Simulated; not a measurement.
ZrB:

```
Zr B
1.0
     0.00000    2.32500    2.32500
     2.32500    0.00000    2.32500
     2.32500    2.32500    0.00000
Zr B
1 1
Direct
  0.00000 0.00000 0.00000
  0.50000 0.50000 0.50000
```

Base run:

```yaml
Program: an electronic-structure code
Functional: r2SCAN
Potentials_or_basis: built-in PAW
Cutoff: "500 eV (not typed: the program's choice for these potentials)"
k_mesh: 10 × 10 × 10
Occupations: fermi-dirac, width 0.05 eV
Spin: no spin polarisation
```

Its results: band gap on the k mesh none (metal or under the smearing width); pressure 36.5 GPa.

Q: The run is repeated on the same cell with these changes: functional from r2SCAN to LDA; cutoff from 500 eV (not typed: the program's choice for these potentials) to 420 eV (not typed: the program's choice for these potentials). What comes out?

A: Band gap on the k mesh none (metal or under the smearing width); pressure 25.1 GPa.

Caveats: the PAW data sets come from PBE, with cores solved anew for the run's functional, which leaves a small shift of forces and pressure; the pressure on the cell as given is tens of GPa (some runs).

Wall time of the runs with 2 atoms in the input: LDA band structure, 1.4 s; r2SCAN band structure, 1.9 s. They ran on 2 threads of Intel Xeon Platinum 8488C (Sapphire Rapids). The times give a sense of scale, and aren't a controlled comparison. The hosts were shared, and the program was a development build.
